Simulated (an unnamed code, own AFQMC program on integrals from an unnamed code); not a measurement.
**BGeF (singlet): AFQMC on the coupled-cluster ladder at scale of all distances = 2.394, cc-pVDZ**

Aim: compute BGeF (singlet) with auxiliary-field quantum Monte Carlo on the same integrals as coupled cluster, and set the energies side by side.

Computed with the unnamed code, Gaussian basis, and an in-house AFQMC program on its integrals; all values are calculated. Level: cc-pVDZ, frozen cores.

The runs, in order: PBE (unrestricted); r2SCAN (unrestricted); PBE0 (unrestricted); B3LYP (unrestricted); wB97M-V (unrestricted); B2PLYP (unrestricted); CCSD(T) on RHF; CCSDT(Q) on RHF; Phaseless AFQMC, single-determinant trial on RHF; UHF; CCSD(T) on UHF; Phaseless AFQMC, CISD trial on UHF; Phaseless AFQMC, single-determinant trial on UHF.

2 further runs of the same task are left out: 2 that didn't finish.

## 1. The system

The geometry derives from a PBE0/def2-TZVP stationary point (not a proven minimum). All distances are scaled together. No spin-orbit coupling is included. The filled d shell of Ge may be among the frozen orbitals whatever the setting's name suggests; the logs give the count.

3 atoms, charge 0, spin multiplicity 1.

Atoms are counted from 1 here; the program's logs count them from 0.

No contacts short enough for the rule that draws bonds.

## 2. PBE (unrestricted)

in.yaml reads:

```yaml
crystal:
  periodic: [false, false, false]
  atoms:
    - {symbol: F, position_ang: [0.000000, 0.000000, -3.630501]}
    - {symbol: B, position_ang: [0.000000, 0.000000, -0.563548]}
    - {symbol: Ge, position_ang: [0.000000, 0.000000, 4.194049]}
basis:
  gaussian: {orbitals: cc-pVDZ}
magnetization: {spin_polarized: true, initial_magnetization: 0}
hamiltonian: {xc: {name: PBE}}
output: {orbitals: {seedname: orbitals}}
```

The run is started by

```sh
> dft run in.yaml --threads 1 --pin off --events-out ev --progress --plain --max-ram 1843MiB
```

Standard output, shortened:

```text
Functional definition: PBE
  name "PBE"
  cite "Perdew, Burke & Ernzerhof, Phys. Rev. Lett. 77, 3865 (1996) doi:10.1103/PhysRevLett.77.3865"
  parent pbe
[...]
665 factors; their error is unknown
[...]
mean field -59888.22200576 eV, -2200.8515650168 hartree, gradient 2.6e-6 eV, S^2 1.275847; 40 other end points of the search recorded, 0 dependent functions left out
reference -59888.22204260 eV, -2200.8515663705 hartree; 23, 23 occupied and 32, 32 virtual orbitals, 665 factors
Total energy: -59888.22204260 eV, -2200.8515663705 hartree
```

It took 68 s on 1 thread of Arm Neoverse V1, shared host; peak memory 0.32 GiB.

From the report: ⟨S²⟩ of the determinant 1.276 (pure singlet: 0.00). The determinant is far from a pure spin state, so its energy mixes those of several spin states (harmless only where they are near-degenerate, as at dissociation).

## 3. r2SCAN (unrestricted)

Changes to in.yaml since step 2:

```diff
@@ -9,3 +9,2 @@
 magnetization: {spin_polarized: true, initial_magnetization: 0}
-hamiltonian: {xc: {name: PBE}}
-output: {orbitals: {seedname: orbitals}}
+hamiltonian: {xc: {name: r2SCAN}}
```

The command is unchanged.

Standard output, shortened:

```text
Functional definition: r2SCAN
  name "r2SCAN"
  cite "Furness, Kaplan, Ning, Perdew & Sun, J. Phys. Chem. Lett. 11, 8208 (2020) doi:10.1021/acs.jpclett.0c02405"
  cite "Furness, Kaplan, Ning, Perdew & Sun, J. Phys. Chem. Lett. 11, 9248 (2020) doi:10.1021/acs.jpclett.0c03077"
  parent r2scan
[...]
665 factors; their error is unknown
[...]
mean field -59898.29582705 eV, -2201.2217711209 hartree, gradient 8.0e-6 eV, S^2 1.524669; 26 other end points of the search recorded, 0 dependent functions left out
reference -59898.29583902 eV, -2201.2217715609 hartree; 23, 23 occupied and 32, 32 virtual orbitals, 665 factors
Total energy: -59898.29583902 eV, -2201.2217715609 hartree
```

It took 3.8 min on 1 thread of Arm Neoverse V1, shared host; peak memory 0.32 GiB.

From the report: ⟨S²⟩ of the determinant 1.525 (pure singlet: 0.00). The determinant is far from a pure spin state, so its energy mixes those of several spin states (harmless only where they are near-degenerate, as at dissociation).

## 4. PBE0 (unrestricted)

Changes to in.yaml since step 3:

```diff
@@ -9,2 +9,3 @@
 magnetization: {spin_polarized: true, initial_magnetization: 0}
-hamiltonian: {xc: {name: r2SCAN}}
+hamiltonian: {xc: {name: PBE0}}
+output: {orbitals: {seedname: orbitals}}
```

Same command.

Standard output, shortened:

```text
Functional definition: PBE0
  name "PBE0"
  cite "Adamo & Barone, J. Chem. Phys. 110, 6158 (1999) doi:10.1063/1.478522"
  cite "Perdew, Burke & Ernzerhof, Phys. Rev. Lett. 77, 3865 (1996) doi:10.1103/PhysRevLett.77.3865"
  parent pbe
[...]
591 factors; integrals over basis functions are off by at most 7.0e-4 eV
[...]
mean field -59889.47065208 eV, -2200.8974519228 hartree, gradient 1.2e-6 eV, S^2 1.605221; 30 other end points of the search recorded, 0 dependent functions left out
reference -59889.47067870 eV, -2200.8974529009 hartree; 23, 23 occupied and 32, 32 virtual orbitals, 591 factors
Total energy: -59889.47067870 eV, -2200.8974529009 hartree
```

Run time: 66 s. Hardware: 1 thread of Arm Neoverse V1, shared host; peak memory 0.32 GiB.

From the report: ⟨S²⟩ of the determinant 1.605 (pure singlet: 0.00). The determinant is far from a pure spin state, so its energy mixes those of several spin states (harmless only where they are near-degenerate, as at dissociation).

## 5. B3LYP (unrestricted)

Changes to in.yaml since step 4:

```diff
@@ -9,3 +9,2 @@
 magnetization: {spin_polarized: true, initial_magnetization: 0}
-hamiltonian: {xc: {name: PBE0}}
-output: {orbitals: {seedname: orbitals}}
+hamiltonian: {xc: {name: B3LYP}}
```

Launched as before.

Standard output, shortened:

```text
Functional definition: B3LYP
  name "B3LYP"
  cite "Stephens, Devlin, Chabalowski & Frisch, J. Phys. Chem. 98, 11623 (1994) doi:10.1021/j100096a001"
  cite "Becke, Phys. Rev. A 38, 3098 (1988) doi:10.1103/PhysRevA.38.3098"
  cite "Lee, Yang & Parr, Phys. Rev. B 37, 785 (1988) doi:10.1103/PhysRevB.37.785"
  cite "Vosko, Wilk & Nusair, Can. J. Phys. 58, 1200 (1980) doi:10.1139/p80-159"
[...]
591 factors; integrals over basis functions are off by at most 7.0e-4 eV
[...]
mean field -59901.80734608 eV, -2201.3508170652 hartree, gradient 1.7e-6 eV, S^2 1.551951; 13 other end points of the search recorded, 0 dependent functions left out
reference -59901.80758152 eV, -2201.3508257174 hartree; 23, 23 occupied and 32, 32 virtual orbitals, 591 factors
Total energy: -59901.80758152 eV, -2201.3508257174 hartree
```

Run time: 51 s. Hardware: 1 thread of Arm Neoverse V1, shared host; peak memory 0.32 GiB.

From the report: ⟨S²⟩ of the determinant 1.552 (pure singlet: 0.00). The determinant is far from a pure spin state, so its energy mixes those of several spin states (harmless only where they are near-degenerate, as at dissociation).

## 6. wB97M-V (unrestricted)

Changes to in.yaml since step 5:

```diff
@@ -9,2 +9,3 @@
 magnetization: {spin_polarized: true, initial_magnetization: 0}
-hamiltonian: {xc: {name: B3LYP}}
+hamiltonian: {xc: {name: wB97M-V}}
+output: {orbitals: {seedname: orbitals}}
```

Same command.

Standard output, shortened:

```text
Functional definition: wB97M-V
  name "wB97M-V"
  cite "Mardirossian & Head-Gordon, J. Chem. Phys. 144, 214110 (2016) doi:10.1063/1.4952647"
  cite "Becke, J. Chem. Phys. 107, 8554 (1997) doi:10.1063/1.475007"
  cite "Vydrov & Van Voorhis, J. Chem. Phys. 133, 244103 (2010) doi:10.1063/1.3521275"
  # Of w^i u^j: cxij and so on, Table III.
[...]
  gx(w, u) = 1 - cx + cx01*u + cx10*w
  gss(w, u) = css00 + css04*u^4 + css10*w + css20*w^2 + css43*w^4*u^3
  gos(w, u) = cos00 + cos10*w + (cos20 + cos21*u)*w^2 + (cos60 + cos61*u)*w^6
[...]
      + integral(e_c_pw_mod_opposite_spin*gos(b97_w_opposite, b97_u_opposite)) + vv10(b, c)
591 factors; integrals over basis functions are off by at most 7.0e-4 eV
150 factors; integrals over basis functions are off by at most 4.4e-5 eV
[...]
mean field -59896.20064786 eV, -2201.1447747060 hartree, gradient 7.0e-7 eV, S^2 1.612108; 16 other end points of the search recorded, 0 dependent functions left out
reference -59896.20068443 eV, -2201.1447760498 hartree; 23, 23 occupied and 32, 32 virtual orbitals, 591 factors
Total energy: -59896.20068443 eV, -2201.1447760498 hartree
```

Run time: 2.6 min. Hardware: 1 thread of Arm Neoverse V1, shared host; peak memory 0.32 GiB.

From the report: ⟨S²⟩ of the determinant 1.612 (pure singlet: 0.00). The determinant is far from a pure spin state, so its energy mixes those of several spin states (harmless only where they are near-degenerate, as at dissociation).

## 7. B2PLYP (unrestricted)

Changes to in.yaml since step 6:

```diff
@@ -9,3 +9,3 @@
 magnetization: {spin_polarized: true, initial_magnetization: 0}
-hamiltonian: {xc: {name: wB97M-V}}
-output: {orbitals: {seedname: orbitals}}
+hamiltonian: {xc: {name: B2PLYP}}
+correlation: {electrons: outside_noble_gas}
```

Launched as before.

Standard output, shortened:

```text
Functional definition: B2PLYP
  name "B2PLYP"
  cite "Grimme, J. Chem. Phys. 124, 034108 (2006) doi:10.1063/1.2148954"
  cite "Becke, Phys. Rev. A 38, 3098 (1988) doi:10.1103/PhysRevA.38.3098"
  cite "Lee, Yang & Parr, Phys. Rev. B 37, 785 (1988) doi:10.1103/PhysRevB.37.785"
[...]
591 factors; integrals over basis functions are off by at most 7.0e-4 eV
[...]
mean field -59884.11209553 eV, -2200.7005286017 hartree, gradient 7.0e-9 eV, S^2 2.009447; 26 other end points of the search recorded, 0 dependent functions left out
16 core orbitals not correlated, not the lowest: weight in the atoms' cores, before any rotation towards them, 1.000 or more for the frozen orbitals, at most 0.000 for the correlated occupied ones
reference -59884.11223722 eV, -2200.7005338088 hartree; 7, 7 occupied and 32, 32 virtual orbitals, 591 factors
second order -7.15594722 eV of doubles, -0.00000000 eV of singles
Total energy: -59886.04434297 eV, -2200.7715373854 hartree
```

Run time: 95 s. Hardware: 1 thread of Arm Neoverse V1, shared host; peak memory 0.32 GiB.

From the report: ⟨S²⟩ of the determinant 2.009 (pure singlet: 0.00). The determinant is far from a pure spin state, so its energy mixes those of several spin states (harmless only where they are near-degenerate, as at dissociation).

## 8. CCSD(T) on RHF

Changes to in.yaml since step 7:

```diff
@@ -8,4 +8,3 @@
   gaussian: {orbitals: cc-pVDZ}
-magnetization: {spin_polarized: true, initial_magnetization: 0}
-hamiltonian: {xc: {name: B2PLYP}}
-correlation: {electrons: outside_noble_gas}
+magnetization: {spin_polarized: false}
+correlation: {method: ccsd_t, electrons: outside_noble_gas, hamiltonian_folder: ham}
```

Launched as before.

Standard output, shortened:

```text
Functional definition: HF
  name "HF"
  cite "Fock, Z. Phys. 61, 126 (1930) doi:10.1007/BF01340294"
  parent pbe
[...]
591 factors; integrals over basis functions are off by at most 7.0e-4 eV
[...]
mean field -59839.29408980 eV, -2199.0534972700 hartree, gradient 1.9e-6 eV, S^2 0.000000; 9 other end points of the search recorded, 0 dependent functions left out; unrestricted orbitals would lower it
[...]
determinant -59839.29408980 eV, -2199.0534972700 hartree, with singles and doubles -59849.08381574 eV, -2199.4132630625 hartree
determinant -59839.05744818 eV, -2199.0448008508 hartree, with singles and doubles -59849.03332084 eV, -2199.4114074090 hartree
determinant -59839.29408980 eV, -2199.0534972700 hartree, with singles and doubles -59849.20767437 eV, -2199.4178147833 hartree
determinant -59839.05744818 eV, -2199.0448008508 hartree, with singles and doubles -59849.20856352 eV, -2199.4178474586 hartree
[...]
unrestricted determinant -59843.22576741 eV, -2199.1979837569 hartree, S^2 2.0186
16 core orbitals not correlated: weight in the atoms' cores, before any rotation towards them, 1.000 or more for the frozen orbitals, at most 0.000 for the correlated occupied ones
reference -59839.29408980 eV, -2199.0534972700 hartree; 7, 7 occupied and 32, 32 virtual orbitals, 591 factors
second order -8.31485258 eV of doubles, -0.00000000 eV of singles
cycle   1  -9.91357663 eV  change    7.9e-6 eV  update   5.4e-6
perturbative correction -1.02218538 eV, -0.0375646199 hartree
WARN: in the space of 9 natural orbitals, full CI finds another state of this spin 0.237 eV below this run's state, or below the method's energy where it doesn't find this run's state
Total energy: -59850.22985182 eV, -2199.4553791115 hartree
```

Run time: 42 s. Hardware: 1 thread of Arm Neoverse V1, shared host; peak memory 0.32 GiB.

From the report: correlation -10.9358 eV; T1 0.100; largest double amplitude 0.38. The report marks this result as in doubt.

This run also writes the integrals to the folder ham.

## 9. CCSDT(Q) on RHF

Changes to in.yaml since step 8:

```diff
@@ -9,2 +9,2 @@
 magnetization: {spin_polarized: false}
-correlation: {method: ccsd_t, electrons: outside_noble_gas, hamiltonian_folder: ham}
+correlation: {method: ccsdt_q, electrons: outside_noble_gas}
```

Launched as before.

Standard output, shortened:

```text
Functional definition: HF
  name "HF"
  cite "Fock, Z. Phys. 61, 126 (1930) doi:10.1007/BF01340294"
  parent pbe
[...]
942 factors; integrals over basis functions are off by at most 2.2e-7 eV
[...]
mean field -59839.29408621 eV, -2199.0534971380 hartree, gradient 5.0e-6 eV, S^2 0.000000; 9 other end points of the search recorded, 0 dependent functions left out; unrestricted orbitals would lower it
[...]
determinant -59839.29408621 eV, -2199.0534971380 hartree, with singles and doubles -59849.08383863 eV, -2199.4132639036 hartree
determinant -59839.05743490 eV, -2199.0448003628 hartree, with singles and doubles -59849.03333011 eV, -2199.4114077497 hartree
determinant -59839.05743490 eV, -2199.0448003628 hartree, with singles and doubles -59849.03333111 eV, -2199.4114077863 hartree
determinant -59839.29408621 eV, -2199.0534971380 hartree, with singles and doubles -59849.20768885 eV, -2199.4178153154 hartree
determinant -59839.05743490 eV, -2199.0448003628 hartree, with singles and doubles -59849.20857318 eV, -2199.4178478137 hartree
determinant -59839.05743490 eV, -2199.0448003628 hartree, with singles and doubles -59849.20857304 eV, -2199.4178478088 hartree
[...]
unrestricted determinant -59843.22583843 eV, -2199.1979863671 hartree, S^2 2.0186
16 core orbitals not correlated: weight in the atoms' cores, before any rotation towards them, 1.000 or more for the frozen orbitals, at most 0.000 for the correlated occupied ones
reference -59839.29408621 eV, -2199.0534971380 hartree; 7, 7 occupied and 32, 32 virtual orbitals, 942 factors
second order -8.31489597 eV of doubles, -0.00000000 eV of singles
cycle   1  -8.40717531 eV  change   -9.2e-2 eV  update   3.3e-1
[...]
cycle   5  -10.53911349 eV  change    1.4e-6 eV  update   1.3e-6
perturbative correction -0.85796395 eV, -0.0315295936 hartree
WARN: these amplitudes may be one of several solutions (largest doubles amplitude 0.56, level shift 0.00 eV)
WARN: in the space of 9 natural orbitals, full CI finds another state of this spin 0.287 eV below this run's state, or below the method's energy where it doesn't find this run's state
Total energy: -59850.69116365 eV, -2199.4723320086 hartree
```

Wall time 83 s (1 thread of Arm Neoverse V1, shared host); peak memory 0.39 GiB.

From the report: correlation -11.3971 eV; T1 0.122; largest double amplitude 0.56. The report flags that the cluster equations may have other roots.

## 10. Phaseless AFQMC, single-determinant trial on RHF

It reads the integrals that the CCSD(T) run on this determinant wrote.

The run is started by

```sh
> afqmc ham --method phaseless --trial hf --walkers 120 --populations 1 --least-time 40 --time-step 0.005 --steps-per-block 20 --equilibration-blocks 160 --max-blocks 600 --target-error 0.0027 --factor-cut 1e-05 --seed 3531 --taylor-order 6
```

Standard output:

```text
orbitals 39  electrons 7 7  factors 230 of 591
reference energy -2199.05349727 Eh
CCSD correlation -0.36431810 Eh in 29 cycles, weight of the determinant in the CISD state 0.5715
energy of the start -2199.053497 Eh
 block  time / (1/Eh)  mean weight  energy / Eh
     1     0.100  1.0021  -2199.159071
     2     0.200  1.0023  -2199.214410
     3     0.300  1.0030  -2199.245017
     4     0.400  1.0012  -2199.273690
     5     0.500  1.0013  -2199.305668
     6     0.600  1.0040  -2199.329071
     7     0.700  1.0007  -2199.353928
     8     0.800  1.0027  -2199.359232
     9     0.900  0.9980  -2199.337442
    10     1.000  1.0000  -2199.310724
    20     2.000  0.9997  -2199.339570
    39     3.900  1.0000  -2199.462111
    58     5.800  0.9974  -2199.410718
    77     7.700  0.9989  -2199.396640
    96     9.600  1.0017  -2199.427888
   115    11.500  0.9992  -2199.439788
   134    13.400  0.9965  -2199.486742
   153    15.300  1.0012  -2199.404857
   172    17.200  0.9980  -2199.453222
   191    19.100  1.0016  -2199.382096
   210    21.000  1.0016  -2199.471023
   229    22.900  0.9976  -2199.420212
   248    24.800  0.9993  -2199.415633
   267    26.700  1.0007  -2199.428153
   286    28.600  1.0003  -2199.462491
   305    30.500  0.9889  -2199.540224
   324    32.400  0.9979  -2199.418556
   343    34.300  0.9979  -2199.425489
   362    36.200  0.9985  -2199.368789
   381    38.100  0.9999  -2199.422199
   400    40.000  1.0039  -2199.397502
   419    41.900  0.9972  -2199.458925
   438    43.800  0.9985  -2199.386198
   457    45.700  0.9979  -2199.371887
   476    47.600  1.0011  -2199.386272
   495    49.500  0.9956  -2199.416083
   514    51.400  0.9957  -2199.370444
   533    53.300  0.9994  -2199.430890
   552    55.200  0.9996  -2199.569903
   571    57.100  0.9993  -2199.442319
   590    59.000  0.9958  -2199.386069
   609    60.900  1.0026  -2199.475362
   628    62.800  0.9947  -2199.494551
   647    64.700  0.9987  -2199.506014
   666    66.600  0.9970  -2199.405913
   685    68.500  1.0012  -2199.418191
   704    70.400  0.9921  -2199.450746
   723    72.300  1.0012  -2199.422742
   742    74.200  1.0008  -2199.493978
blocks merged  error / Eh  count
     1  0.002185  600
     2  0.002758  300
     4  0.003444  150
     8  0.004228  75
    16  0.004815  37
    32  0.005151  18
    64  0.005948  9
energy -2199.438427 +/- 0.005151 Eh
```

Energy -59849.7686 ± 0.1402 eV. Caveats: constraint bias not in the error; error above the target; lower state.

## 11. UHF

Changes to in.yaml since step 9:

```diff
@@ -8,3 +8,4 @@
   gaussian: {orbitals: cc-pVDZ}
-magnetization: {spin_polarized: false}
-correlation: {method: ccsdt_q, electrons: outside_noble_gas}
+magnetization: {spin_polarized: true, initial_magnetization: 0}
+hamiltonian: {xc: hf}
+output: {orbitals: {seedname: orbitals}}
```

The run is started by

```sh
> dft run in.yaml --threads 1 --pin off --events-out ev --progress --plain --max-ram 1843MiB
```

Standard output, shortened:

```text
Functional definition: HF
  name "HF"
  cite "Fock, Z. Phys. 61, 126 (1930) doi:10.1007/BF01340294"
  parent pbe
[...]
591 factors; integrals over basis functions are off by at most 7.0e-4 eV
[...]
mean field -59843.22576745 eV, -2199.1979837585 hartree, gradient 1.6e-6 eV, S^2 2.018607; 15 other end points of the search recorded, 0 dependent functions left out
reference -59843.22576745 eV, -2199.1979837585 hartree; 23, 23 occupied and 32, 32 virtual orbitals, 591 factors
Total energy: -59843.22576745 eV, -2199.1979837585 hartree
```

Wall time 20 s (1 thread of Arm Neoverse V1, shared host); peak memory 0.32 GiB.

From the report: ⟨S²⟩ of the determinant 2.019 (pure singlet: 0.00). The determinant is far from a pure spin state, so its energy mixes those of several spin states (harmless only where they are near-degenerate, as at dissociation).

## 12. CCSD(T) on UHF

Changes to in.yaml since step 11:

```diff
@@ -9,3 +9,2 @@
 magnetization: {spin_polarized: true, initial_magnetization: 0}
-hamiltonian: {xc: hf}
-output: {orbitals: {seedname: orbitals}}
+correlation: {method: ccsd_t, electrons: outside_noble_gas, hamiltonian_folder: ham}
```

Same command.

Standard output, shortened:

```text
Functional definition: HF
  name "HF"
  cite "Fock, Z. Phys. 61, 126 (1930) doi:10.1007/BF01340294"
  parent pbe
[...]
591 factors; integrals over basis functions are off by at most 7.0e-4 eV
[...]
mean field -59843.22576745 eV, -2199.1979837585 hartree, gradient 4.5e-8 eV, S^2 2.018607; 85 other end points of the search recorded, 0 dependent functions left out
determinant -59843.22576745 eV, -2199.1979837585 hartree, with singles and doubles -59850.50439103 eV, -2199.4654682415 hartree
determinant -59843.21952939 eV, -2199.1977545141 hartree, with singles and doubles -59850.49874983 eV, -2199.4652609310 hartree
determinant -59843.21587340 eV, -2199.1976201588 hartree, with singles and doubles -59850.49482777 eV, -2199.4651167981 hartree
determinant -59843.21096349 eV, -2199.1974397230 hartree, with singles and doubles -59850.48841007 eV, -2199.4648809519 hartree
[...]
determinant -59842.69565844 eV, -2199.1785026117 hartree, with singles and doubles -59850.02274382 eV, -2199.4477680330 hartree
determinant -59842.69551640 eV, -2199.1784973919 hartree, with singles and doubles -59850.02261246 eV, -2199.4477632054 hartree
determinant -59842.66823703 eV, -2199.1774948934 hartree, with singles and doubles -59849.99805436 eV, -2199.4468607121 hartree
determinant -59842.66809512 eV, -2199.1774896784 hartree, with singles and doubles -59849.99792453 eV, -2199.4468559407 hartree
16 core orbitals not correlated, not the lowest: weight in the atoms' cores, before any rotation towards them, 1.000 or more for the frozen orbitals, at most 0.000 for the correlated occupied ones
reference -59843.22576745 eV, -2199.1979837585 hartree; 7, 7 occupied and 32, 32 virtual orbitals, 591 factors
second order -5.94488112 eV of doubles, -0.00000000 eV of singles
cycle   1  -7.27857706 eV  change    3.9e-6 eV  update   6.2e-6
perturbative correction -0.06940397 eV, -0.0025505489 hartree
Total energy: -59850.57374849 eV, -2199.4680170809 hartree
```

It took 3.2 min on 1 thread of Arm Neoverse V1, shared host; peak memory 0.32 GiB.

From the report: ⟨S²⟩ of the determinant 2.019 (pure singlet: 0.00); correlation -7.3480 eV; T1 0.007; largest double amplitude 0.12. The determinant is far from a pure spin state, so its energy mixes those of several spin states (harmless only where they are near-degenerate, as at dissociation).

This run also writes the integrals to the folder ham.

(Part 1 of 2 ends here.)
